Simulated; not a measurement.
# C₄H₃F₃: single points with varied inputs

How do the results and run time of C₄H₃F₃ respond when the settings are drawn wide?

Method: the settings change from run to run; program: unnamed code, Gaussian basis.

## (1) The relaxed structure

The geometry comes from an earlier relaxation with PBE0-D4 in a triple-zeta def2 set; it is a stationary point, not always the lowest conformer.

SMILES `C=C(F)C=C(F)F`, 10 atoms, charge 0, spin multiplicity 1.

Atoms are counted from 1 here; the program's logs count them from 0.

Bond lengths: C1–C2 1.328 Å, C1–H8 1.081 Å, C1–H9 1.080 Å, C2–F3 1.340 Å, C2–C4 1.444 Å, C4–C5 1.327 Å, C4–H10 1.081 Å, C5–F6 1.304 Å, C5–F7 1.313 Å. Angles: C2–C1–H8 120.6°, C2–C1–H9 120.1°, H8–C1–H9 119.3°, C1–C2–F3 119.5°, C1–C2–C4 125.6°, F3–C2–C4 115.0°, C2–C4–C5 126.7°, C2–C4–H10 117.3°, C5–C4–H10 116.0°, C4–C5–F6 127.1°, C4–C5–F7 122.8°, F6–C5–F7 110.1°.

## (2) HSE06/cc-pVTZ-DK

This run has atoms shaken by 0.15 Å, high accuracy, the search for lower states set to light.

in.yaml reads:

```yaml
crystal:
  periodic: [false, false, false]
  atoms:
    - {symbol: C, position_ang: [-0.574842, -1.195969, -1.039328]}
    - {symbol: C, position_ang: [-0.310732, -0.737150, 0.007837]}
    - {symbol: F, position_ang: [-0.289721, -1.301497, 0.968488]}
    - {symbol: C, position_ang: [0.089776, 0.699688, -0.047017]}
    - {symbol: C, position_ang: [0.918016, 1.371488, 0.657229]}
    - {symbol: F, position_ang: [0.653211, 1.112015, 2.346597]}
    - {symbol: F, position_ang: [1.467096, 2.670972, 1.157129]}
    - {symbol: H, position_ang: [-1.209322, -2.217030, -1.335243]}
    - {symbol: H, position_ang: [-0.751798, -0.786688, -2.164208]}
    - {symbol: H, position_ang: [0.169540, 1.059665, -0.972061]}
basis:
  gaussian: {orbitals: cc-pVTZ-DK}
hamiltonian: {xc: {name: HSE06}}
accuracy: high
scf: {lower_state_search: light}
output: {forces: true}
```

Run with:

```sh
$ dft run in.yaml --threads 4 --pin off --events-out ev --progress --plain --max-ram 10444MiB
```

Standard output, shortened:

```text
Functional definition: HSE06
  name "HSE06"
  cite "Heyd, Scuseria & Ernzerhof, J. Chem. Phys. 118, 8207 (2003) doi:10.1063/1.1564060"
  cite "Krukau, Vydrov, Izmaylov & Scuseria, J. Chem. Phys. 125, 224106 (2006) doi:10.1063/1.2404663"
  cite "Heyd & Scuseria, J. Chem. Phys. 120, 7274 (2004) doi:10.1063/1.1668634"
  cite "Ernzerhof & Perdew, J. Chem. Phys. 109, 3313 (1998) doi:10.1063/1.476928"
  cite "Perdew, Burke & Ernzerhof, Phys. Rev. Lett. 77, 3865 (1996) doi:10.1103/PhysRevLett.77.3865"
  parent pbe
[...]
  # The whole range is PBE's own exchange, as in plane waves. The composition of these papers is wPBEh.
[...]
4489 factors; integrals over basis functions are off by at most 1.7e-8 eV
103 factors; integrals over basis functions are off by at most 1.1e-9 eV
[...]
mean field -12338.10002884 eV, -453.4168129953 hartree, gradient 2.3e-8 eV, S^2 0.000000; 0 other end points of the search recorded, 0 dependent functions left out
[...]
reference -12338.10003188 eV, -453.4168131070 hartree; 27, 27 occupied and 225, 225 virtual orbitals, 4489 factors
Total energy: -12338.10003188 eV, -453.4168131070 hartree
Relativity: scalar
Atom 0 at    -0.574842    -1.195969    -1.039328 Å, force    -7.486731    -8.144545   -18.986028 eV/Å
Atom 1 at    -0.310732    -0.737150     0.007837 Å, force     3.045429    14.164409    -2.833123 eV/Å
Atom 2 at    -0.289721    -1.301497     0.968488 Å, force     0.300484    -8.473508    16.407119 eV/Å
Atom 3 at     0.089776     0.699688    -0.047017 Å, force     0.757992    -1.188975     0.644639 eV/Å
Atom 4 at     0.918016     1.371488     0.657229 Å, force     1.121116     4.853067    11.957398 eV/Å
Atom 5 at     0.653211     1.112015     2.346597 Å, force     0.527456    -1.262023    -3.762655 eV/Å
Atom 6 at     1.467096     2.670972     1.157129 Å, force    -1.328856    -3.438192    -4.541921 eV/Å
Atom 7 at    -1.209322    -2.217030    -1.335243 Å, force     2.298146     1.927406     2.076716 eV/Å
Atom 8 at    -0.751798    -0.786688    -2.164208 Å, force     1.220671     0.287198     3.310483 eV/Å
Atom 9 at     0.169540     1.059665    -0.972061 Å, force    -0.455709     1.275164    -4.272628 eV/Å
Dipole moment:    -0.271108    -0.326087    -0.922261 e Å
```

Wall time 21 s (4 threads of Arm Neoverse V1, shared host); peak memory 1.9 GiB.

Largest force 21.974 eV/Å, dipole 4.88 D.

## (3) B2GP-PLYP/aug-pcseg-2

Options: high accuracy, the search for lower states set to off.

in.yaml reads:

```yaml
crystal:
  periodic: [false, false, false]
  atoms:
    - {symbol: C, position_ang: [-0.657969, -1.354356, -1.154065]}
    - {symbol: C, position_ang: [-0.288195, -0.695770, -0.062321]}
    - {symbol: F, position_ang: [-0.431224, -1.275242, 1.137416]}
    - {symbol: C, position_ang: [0.274806, 0.634015, -0.033577]}
    - {symbol: C, position_ang: [0.651694, 1.312174, 1.042388]}
    - {symbol: F, position_ang: [0.589713, 0.916171, 2.283223]}
    - {symbol: F, position_ang: [1.156538, 2.522161, 0.980541]}
    - {symbol: H, position_ang: [-1.071722, -2.350252, -1.083083]}
    - {symbol: H, position_ang: [-0.547201, -0.896714, -2.126297]}
    - {symbol: H, position_ang: [0.406557, 1.136714, -0.981325]}
basis:
  gaussian: {orbitals: aug-pcseg-2}
hamiltonian: {xc: {name: B2GP-PLYP}}
accuracy: high
scf: {lower_state_search: off}
```

The command is unchanged.

Standard output, shortened:

```text
Functional definition: B2GP-PLYP
  name "B2GP-PLYP"
  cite "Karton, Tarnopolsky, Lamère, Schatz & Martin, J. Phys. Chem. A 112, 12868 (2008) doi:10.1021/jp801805p"
  cite "Becke, Phys. Rev. A 38, 3098 (1988) doi:10.1103/PhysRevA.38.3098"
  cite "Lee, Yang & Parr, Phys. Rev. B 37, 785 (1988) doi:10.1103/PhysRevB.37.785"
[...]
5950 factors; integrals over basis functions are off by at most 3.4e-9 eV
[...]
mean field -12325.47853011 eV, -452.9529814721 hartree, gradient 7.4e-8 eV, S^2 0.000000; 0 other end points of the search recorded, 0 dependent functions left out
7 core orbitals not correlated: weight in the atoms' cores, before any rotation towards them, 1.000 or more for the frozen orbitals, at most 0.000 for the correlated occupied ones
reference -12325.47855687 eV, -452.9529824556 hartree; 20, 20 occupied and 364, 364 virtual orbitals, 5950 factors
second order -41.99383679 eV of doubles, -0.00000000 eV of singles
Total energy: -12340.59633812 eV, -453.5085506692 hartree
Checks for a lower state left out: stability, starts, cluster_reference, orbital_swaps, neighbouring_geometries, increment
```

Run time: 58 s. Hardware: 4 threads of Arm Neoverse V1, shared host; peak memory 3.8 GiB.

## (4) rPW86-PBE/6-31G*

This run has a point charge of -1.00 e beside it, high accuracy.

Edit in.yaml of step 3 so:

```diff
@@ -14,5 +14,4 @@
 basis:
-  gaussian: {orbitals: aug-pcseg-2}
-hamiltonian: {xc: {name: B2GP-PLYP}}
+  gaussian: {orbitals: "6-31G*", point_charges: [{charge: -1.00, position_ang: [5.003, -0.406, -0.255]}]}
+hamiltonian: {xc: {name: rPW86-PBE}}
 accuracy: high
-scf: {lower_state_search: off}
```

Launched as before.

Standard output:

```text
Functional definition: rPW86-PBE
  name "rPW86-PBE"
  cite "Murray, Lee & Langreth, J. Chem. Theory Comput. 5, 2754 (2009) doi:10.1021/ct900365q"
  cite "Perdew, Burke & Ernzerhof, Phys. Rev. Lett. 77, 3865 (1996) doi:10.1103/PhysRevLett.77.3865"
  parent pbe
  exchange = rpw86_x
  correlation = pbe_c
2509 factors; integrals over basis functions are off by at most 7.1e-9 eV
mean field evaluation 1: about -12358.5218 eV, gradient 6.4e1 eV
mean field evaluation 2: about -12338.6854 eV, gradient 9.9e1 eV
mean field evaluation 4: about -12367.9109 eV, gradient 5.7e0 eV
mean field evaluation 8: about -12367.9752 eV, gradient 5.9e-2 eV
mean field evaluation 16: about -12367.9565 eV, gradient 2.6e-4 eV
mean field -12367.95652074 eV, -454.5140188352 hartree, gradient 4.2e-8 eV, S^2 0.000000; 0 other end points of the search recorded, 0 dependent functions left out
reference -12367.95652946 eV, -454.5140191556 hartree; 27, 27 occupied and 84, 84 virtual orbitals, 2509 factors
Total energy: -12367.95652946 eV, -454.5140191556 hartree
```

Wall time 6 s (4 threads of Arm Neoverse V1, shared host).

## (5) B97M-V/ANO-RCC-VTZP

Set apart from the defaults: a grid of angular degree 11, relativity set to none, the search for lower states set to light.

Edit in.yaml of step 4 so:

```diff
@@ -14,4 +14,5 @@
 basis:
-  gaussian: {orbitals: "6-31G*", point_charges: [{charge: -1.00, position_ang: [5.003, -0.406, -0.255]}]}
-hamiltonian: {xc: {name: rPW86-PBE}}
-accuracy: high
+  gaussian: {orbitals: ANO-RCC-VTZP, final_grid: {core_spheres: 5, valence_spheres: 4, degree: 11}}
+hamiltonian: {xc: {name: B97M-V}, pseudopotentials: {relativity: none}}
+scf: {lower_state_search: light}
+output: {forces: true}
```

Launched as before.

Standard output, shortened:

```text
Functional definition: B97M-V
  name "B97M-V"
  cite "Mardirossian & Head-Gordon, J. Chem. Phys. 142, 074111 (2015) doi:10.1063/1.4907719"
  cite "Becke, J. Chem. Phys. 107, 8554 (1997) doi:10.1063/1.475007"
  cite "Vydrov & Van Voorhis, J. Chem. Phys. 133, 244103 (2010) doi:10.1063/1.3521275"
  # Of w^i u^j: cxij and so on, Table III.
[...]
  gx(w, u) = cx00 + cx01*u + cx02*u^2 + (cx10 + cx11*u)*w
  gss(w, u) = css00 + css02*u^2 + css10*w + (css32*w^3 + css42*w^4)*u^2
  gos(w, u) = cos00 + cos01*u + cos03*u^3 + cos10*w + cos32*w^3*u^2
[...]
      + integral(e_c_pw_mod_opposite_spin*gos(b97_w_opposite, b97_u_opposite)) + vv10(b, c)
1652 factors; their error is unknown
[...]
mean field -12347.84299825 eV, -453.7748605172 hartree, gradient 3.3e-5 eV, S^2 0.000000; 0 other end points of the search recorded, 0 dependent functions left out
[...]
WARN: the results are in doubt because the basis set is contracted for relativity, which is off
[...]
Atom 0 at    -0.657969    -1.354356    -1.154065 Å, force    -0.044973    -0.091649    -0.073243 eV/Å
Atom 1 at    -0.288195    -0.695770    -0.062321 Å, force     0.106801     0.294222    -0.202238 eV/Å
Atom 2 at    -0.431224    -1.275242     1.137416 Å, force     0.015007     0.040178    -0.026361 eV/Å
Atom 3 at     0.274806     0.634015    -0.033577 Å, force    -0.079243    -0.196783     0.046310 eV/Å
Atom 4 at     0.651694     1.312174     1.042388 Å, force    -0.075547    -0.117745    -0.305925 eV/Å
Atom 5 at     0.589713     0.916171     2.283223 Å, force    -0.012685    -0.029571    -0.002160 eV/Å
Atom 6 at     1.156538     2.522161     0.980541 Å, force     0.059875     0.113817     0.140220 eV/Å
Atom 7 at    -1.071722    -2.350252    -1.083083 Å, force     0.085477     0.194145     0.043979 eV/Å
Atom 8 at    -0.547201    -0.896714    -2.126297 Å, force    -0.026852    -0.104329     0.200669 eV/Å
Atom 9 at     0.406557     1.136714    -0.981325 Å, force    -0.027859    -0.102284     0.178749 eV/Å
Dipole moment:     0.008264     0.087390    -0.338338 e Å
In doubt: the basis set is contracted for relativity, which is off
```

Run time: 9 s. Hardware: 4 threads of Arm Neoverse V1, shared host; peak memory 0.56 GiB.

Largest force 0.373 eV/Å, dipole 1.68 D. The log holds a warning on this run.

## (6) B2GP-PLYP/cc-pVTZ-DK

Set apart from the defaults: multiplicity 3, a grid of angular degree 23, a point charge of 2.00 e beside it.

Edit in.yaml of step 5 so:

```diff
@@ -14,5 +14,4 @@
 basis:
-  gaussian: {orbitals: ANO-RCC-VTZP, final_grid: {core_spheres: 5, valence_spheres: 4, degree: 11}}
-hamiltonian: {xc: {name: B97M-V}, pseudopotentials: {relativity: none}}
-scf: {lower_state_search: light}
-output: {forces: true}
+  gaussian: {orbitals: cc-pVTZ-DK, final_grid: {core_spheres: 8, valence_spheres: 7, degree: 23}, point_charges: [{charge: 2.00, position_ang: [4.168, -0.575, 0.597]}]}
+magnetization: {spin_polarized: true, initial_magnetization: 2}
+hamiltonian: {xc: {name: B2GP-PLYP}}
```

Same command.

Standard output, shortened:

```text
Functional definition: B2GP-PLYP
  name "B2GP-PLYP"
  cite "Karton, Tarnopolsky, Lamère, Schatz & Martin, J. Phys. Chem. A 112, 12868 (2008) doi:10.1021/jp801805p"
  cite "Becke, Phys. Rev. A 38, 3098 (1988) doi:10.1103/PhysRevA.38.3098"
  cite "Lee, Yang & Parr, Phys. Rev. B 37, 785 (1988) doi:10.1103/PhysRevB.37.785"
[...]
1526 factors; integrals over basis functions are off by at most 9.6e-4 eV
[...]
mean field -12331.12135653 eV, -453.1603515182 hartree, gradient 7.1e-6 eV, S^2 2.047789; 2 other end points of the search recorded, 0 dependent functions left out
7 core orbitals not correlated: weight in the atoms' cores, before any rotation towards them, 1.000 or more for the frozen orbitals, at most 0.000 for the correlated occupied ones
reference -12331.12146646 eV, -453.1603555582 hartree; 21, 19 occupied and 224, 226 virtual orbitals, 1526 factors
second order -41.45906559 eV of doubles, -0.00000000 eV of singles
Total energy: -12346.04673008 eV, -453.7088488793 hartree
Relativity: scalar
```

It took 14 s on 4 threads of Arm Neoverse V1, shared host; peak memory 0.82 GiB.

⟨S²⟩ 2.048.

## (7) revPBE/def2-TZVP

Set apart from the defaults: D3(BJ) dispersion.

Edit in.yaml of step 6 so:

```diff
@@ -14,4 +14,3 @@
 basis:
-  gaussian: {orbitals: cc-pVTZ-DK, final_grid: {core_spheres: 8, valence_spheres: 7, degree: 23}, point_charges: [{charge: 2.00, position_ang: [4.168, -0.575, 0.597]}]}
-magnetization: {spin_polarized: true, initial_magnetization: 2}
-hamiltonian: {xc: {name: B2GP-PLYP}}
+  gaussian: {orbitals: def2-TZVP}
+hamiltonian: {xc: {name: revPBE}, dispersion: d3bj}
```

Same command.

Standard output:

```text
Functional definition: revPBE
  name "revPBE"
  cite "Zhang & Yang, Phys. Rev. Lett. 80, 890 (1998) doi:10.1103/PhysRevLett.80.890"
  cite "Perdew, Burke & Ernzerhof, Phys. Rev. Lett. 77, 3865 (1996) doi:10.1103/PhysRevLett.77.3865"
  parameter kappa = 1.245
  parameter beta = 0.06672455060314922
  exchange = pbe_x(kappa = kappa, mu = beta*pi^2/3)
  correlation = pbe_c(beta = beta)
1320 factors; their error is unknown
mean field evaluation 1: about -12334.7694 eV, gradient 7.4e1 eV
mean field evaluation 2: about -12311.4559 eV, gradient 1.1e2 eV
mean field evaluation 4: about -12347.2383 eV, gradient 8.2e0 eV
mean field evaluation 8: about -12347.3848 eV, gradient 9.4e-2 eV
mean field evaluation 16: about -12347.3363 eV, gradient 4.4e-4 eV
mean field -12347.33626280 eV, -453.7562383328 hartree, gradient 4.5e-5 eV, S^2 0.000000; 0 other end points of the search recorded, 0 dependent functions left out
reference -12347.33630468 eV, -453.7562398720 hartree; 27, 27 occupied and 208, 208 virtual orbitals, 1320 factors
Total energy: -12347.82946511 eV, -453.7743631834 hartree
```

Wall time 1.9 s (4 threads of Arm Neoverse V1, shared host).

## (8) SVWN5/def2-mTZVPP

This run has atoms shaken by 0.03 Å, a point charge of 2.00 e beside it.

in.yaml reads:

```yaml
crystal:
  periodic: [false, false, false]
  atoms:
    - {symbol: C, position_ang: [-0.644207, -1.341624, -1.113119]}
    - {symbol: C, position_ang: [-0.298012, -0.744412, -0.080817]}
    - {symbol: F, position_ang: [-0.419419, -1.273453, 1.182493]}
    - {symbol: C, position_ang: [0.323360, 0.648438, -0.068966]}
    - {symbol: C, position_ang: [0.667683, 1.290985, 1.080232]}
    - {symbol: F, position_ang: [0.605488, 0.941312, 2.317926]}
    - {symbol: F, position_ang: [1.153764, 2.560569, 0.981325]}
    - {symbol: H, position_ang: [-1.062311, -2.323164, -1.080309]}
    - {symbol: H, position_ang: [-0.499387, -0.939544, -2.153526]}
    - {symbol: H, position_ang: [0.374924, 1.085113, -0.996301]}
basis:
  gaussian: {orbitals: def2-mTZVPP, point_charges: [{charge: 2.00, position_ang: [5.444, -0.572, 0.376]}]}
hamiltonian: {xc: {name: SVWN5}}
output: {forces: true}
```

Same command.

Standard output, shortened:

```text
Functional definition: SVWN5
  name "SVWN5"
  cite "Dirac, Proc. Camb. Phil. Soc. 26, 376 (1930) doi:10.1017/S0305004100016108"
  cite "Slater, Phys. Rev. 81, 385 (1951) doi:10.1103/PhysRev.81.385"
  cite "Vosko, Wilk & Nusair, Can. J. Phys. 58, 1200 (1980) doi:10.1139/p80-159"
[...]
1366 factors; their error is unknown
[...]
mean field -12260.92757830 eV, -450.5807777472 hartree, gradient 3.3e-5 eV, S^2 0.000000; 0 other end points of the search recorded, 0 dependent functions left out
[...]
reference -12260.92760811 eV, -450.5807788430 hartree; 27, 27 occupied and 136, 136 virtual orbitals, 1366 factors
Total energy: -12260.92760811 eV, -450.5807788430 hartree
Atom 0 at    -0.644207    -1.341624    -1.113119 Å, force    -1.180925    -2.442554    -5.821896 eV/Å
Atom 1 at    -0.298012    -0.744412    -0.080817 Å, force     2.689977     4.826907     5.708850 eV/Å
Atom 2 at    -0.419419    -1.273453     1.182493 Å, force     0.068378     0.329312    -1.126172 eV/Å
Atom 3 at     0.323360     0.648438    -0.068966 Å, force    -0.799557    -3.139834     4.264845 eV/Å
Atom 4 at     0.667683     1.290985     1.080232 Å, force     0.149965     1.373124    -2.437842 eV/Å
Atom 5 at     0.605488     0.941312     2.317926 Å, force    -0.092325    -0.382933     0.141860 eV/Å
Atom 6 at     1.153764     2.560569     0.981325 Å, force    -0.311691    -1.215350     0.312665 eV/Å
Atom 7 at    -1.062311    -2.323164    -1.080309 Å, force    -0.499744    -0.882298     0.118001 eV/Å
Atom 8 at    -0.499387    -0.939544    -2.153526 Å, force    -0.171231    -0.070780     1.021284 eV/Å
Atom 9 at     0.374924     1.085113    -0.996301 Å, force     0.289323     1.572133    -2.216297 eV/Å
Dipole moment:    -0.381822    -0.058891    -0.461297 e Å
```

Run time: 1.1 s. Hardware: 4 threads of Arm Neoverse V1, shared host.

Largest force 7.945 eV/Å, dipole 2.89 D.

## (9) PBE-QIDH/pcseg-2

This run has finite nuclei, high accuracy, the search for lower states set to light.

in.yaml reads:

```yaml
crystal:
  periodic: [false, false, false]
  atoms:
    - {symbol: C, position_ang: [-0.657969, -1.354356, -1.154065]}
    - {symbol: C, position_ang: [-0.288195, -0.695770, -0.062321]}
    - {symbol: F, position_ang: [-0.431224, -1.275242, 1.137416]}
    - {symbol: C, position_ang: [0.274806, 0.634015, -0.033577]}
    - {symbol: C, position_ang: [0.651694, 1.312174, 1.042388]}
    - {symbol: F, position_ang: [0.589713, 0.916171, 2.283223]}
    - {symbol: F, position_ang: [1.156538, 2.522161, 0.980541]}
    - {symbol: H, position_ang: [-1.071722, -2.350252, -1.083083]}
    - {symbol: H, position_ang: [-0.547201, -0.896714, -2.126297]}
    - {symbol: H, position_ang: [0.406557, 1.136714, -0.981325]}
basis:
  gaussian: {orbitals: pcseg-2, nuclear_model: gaussian}
hamiltonian: {xc: {name: PBE-QIDH}}
accuracy: high
scf: {lower_state_search: light}
```

Launched as before.

Standard output, shortened:

```text
Functional definition: PBE-QIDH
  name "PBE-QIDH"
  cite "Brémond, Sancho-García, Pérez-Jiménez & Adamo, J. Chem. Phys. 141, 031101 (2014) doi:10.1063/1.4890314"
  cite "Perdew, Burke & Ernzerhof, Phys. Rev. Lett. 77, 3865 (1996) doi:10.1103/PhysRevLett.77.3865"
[...]
4600 factors; integrals over basis functions are off by at most 1.1e-8 eV
[...]
mean field -12322.28000542 eV, -452.8354378579 hartree, gradient 4.5e-8 eV, S^2 0.000000; 0 other end points of the search recorded, 0 dependent functions left out
7 core orbitals not correlated: weight in the atoms' cores, before any rotation towards them, 1.000 or more for the frozen orbitals, at most 0.000 for the correlated occupied ones
reference -12322.28000661 eV, -452.8354379014 hartree; 20, 20 occupied and 225, 225 virtual orbitals, 4600 factors
second order -40.70433802 eV of doubles, -0.00000000 eV of singles
Total energy: -12335.84811928 eV, -453.3340568454 hartree
```

Run time: 25 s. Hardware: 4 threads of Arm Neoverse V1, shared host; peak memory 1.9 GiB.

## (10) SPW92/def2-mTZVP

This run has charge -1, multiplicity 2, a point charge of -1.00 e beside it.

Edit in.yaml of step 9 so:

```diff
@@ -14,5 +14,5 @@
 basis:
-  gaussian: {orbitals: pcseg-2, nuclear_model: gaussian}
-hamiltonian: {xc: {name: PBE-QIDH}}
-accuracy: high
-scf: {lower_state_search: light}
+  gaussian: {orbitals: def2-mTZVP, point_charges: [{charge: -1.00, position_ang: [6.057, -0.109, 0.382]}]}
+total_charge: -1
+magnetization: {spin_polarized: true, initial_magnetization: 1}
+hamiltonian: {xc: {name: SPW92}}
```

Same command.

Standard output:

```text
Functional definition: SPW92
  name "SPW92"
  cite "Dirac, Proc. Camb. Phil. Soc. 26, 376 (1930) doi:10.1017/S0305004100016108"
  cite "Slater, Phys. Rev. 81, 385 (1951) doi:10.1103/PhysRev.81.385"
  cite "Perdew & Wang, Phys. Rev. B 45, 13244 (1992) doi:10.1103/PhysRevB.45.13244"
  exchange = slater_x
  correlation = pw_c
1297 factors; their error is unknown
mean field evaluation 1: about -12238.8486 eV, gradient 6.3e1 eV
mean field evaluation 2: about -12119.4233 eV, gradient 1.5e2 eV
mean field evaluation 4: about -12254.0942 eV, gradient 2.6e1 eV
mean field evaluation 8: about -12257.5536 eV, gradient 3.3e-1 eV
mean field evaluation 16: about -12257.5080 eV, gradient 1.6e-3 eV
mean field -12257.50797805 eV, -450.4551097562 hartree, gradient 3.4e-5 eV, S^2 0.751821; 1 other end points of the search recorded, 0 dependent functions left out
reference -12257.50801087 eV, -450.4551109620 hartree; 28, 27 occupied and 114, 115 virtual orbitals, 1297 factors
Total energy: -12257.50801087 eV, -450.4551109620 hartree
```

Wall time 1.4 s (4 threads of Arm Neoverse V1, shared host).

⟨S²⟩ 0.752.

## (11) The runs in one table

| level | charge | multiplicity | geometry | functions | energy (eV) | time |
| --- | --- | --- | --- | --- | --- | --- |
| HSE06/cc-pVTZ-DK | 0 | 1 | shaken | 252 | -12338.100 | 21 s |
| B2GP-PLYP/aug-pcseg-2 | 0 | 1 | relaxed | 391 | -12340.596 | 58 s |
| rPW86-PBE/6-31G* | 0 | 1 | relaxed, point charge | 111 | -12367.957 | 6 s |
| B97M-V/ANO-RCC-VTZP | 0 | 1 | relaxed | 252 | -12347.843 | 9 s |
| B2GP-PLYP/cc-pVTZ-DK | 0 | 3 | relaxed, point charge | 252 | -12346.047 | 14 s |
| revPBE/def2-TZVP | 0 | 1 | relaxed | 235 | -12347.829 | 1.9 s |
| SVWN5/def2-mTZVPP | 0 | 1 | shaken, point charge | 163 | -12260.928 | 1.1 s |
| PBE-QIDH/pcseg-2 | 0 | 1 | relaxed | 252 | -12335.848 | 25 s |
| SPW92/def2-mTZVP | -1 | 2 | relaxed, point charge | 142 | -12257.508 | 1.4 s |

## (12) Outcome

```
                                         quantity                        value
                                             runs                            9
                                         quickest     SVWN5/def2-mTZVPP, 1.1 s
                                          slowest  B2GP-PLYP/aug-pcseg-2, 58 s
spread of total energies, same state and geometry                      12.0 eV
```

B2GP-PLYP/aug-pcseg-2 took 50 times as long as SVWN5/def2-mTZVPP. The jobs differ in tasks and options as well as level. 
